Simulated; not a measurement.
# I in [Kr] 4d10 5s2 5p5: an all-electron calculation

What are the levels of neutral iodine, how large are its shells, and how does its energy divide?

The numbers are computed with a radial shooting solver on a logarithmic mesh, Libxc functionals (scalar-relativistic Kohn-Sham, PBEsol, spin-polarised, spherical densities, point nucleus; open shells are filled with parallel spins first), except any that are marked as measured or tabulated.

### 1 Starting point

- element: iodine (Z = 53)
- charge: 0
- electrons: 53
- configuration: [Kr] 4d10 5s2 5p5

The outer shells:

I
```
[Kr] core
4d [↑↓][↑↓][↑↓][↑↓][↑↓]
5s [↑↓]
5p [↑↓][↑↓][↑ ]
```

### 2 Self-consistent calculation

The run's settings:

```text
Z 53
configuration [Kr] 4d10 5s2 5p5
relativity scalar-relativistic
functional pbe_sol,pbe_sol
spin polarised
nucleus point
c 137.035999084
```

Started as:

```bash
python run_ks.py task.json out
```

All runs below come from this command, one after another.

Q: Predict the outcome of this run.

The runs gave:

| quantity | value |
| --- | --- |
| total energy | -7113.43185 hartree |
| exchange-correlation share of it | 2.50 % |
| −T/E | 1.0496 |
| highest occupied level | 5p down, -6.770 eV |
| most extended occupied level | 5p down, <r> = 2.48 bohr |
| radius at density 0.001 e/bohr³ | 4.51 bohr |
| maxima of the radial density | 4 |
| ionisation energy, NIST | 10.451 (exp.) eV |

**Reading.** The radial density shows 4 maxima for 5 occupied principal shells; where shells overlap, one shows as a shoulder or not at all. −T/E is 1.050: with relativity the kinetic term as defined here no longer equals −E. Minus the highest eigenvalue, 6.770 eV, is 65 % of the tabulated ionisation energy (10.451 eV); the potential of a semilocal functional falls off too fast, so its top eigenvalue is too shallow. Open shells are spherical and high-spin; term and fine-structure splittings are not resolved. Spin-orbit splitting is averaged out at the scalar-relativistic level.

**Sources of the measured values.**

NIST reports: ionisation energy of I 10.4512 eV.

The run behind this needed 0.2 s (wall time) on one thread (processor not recorded).
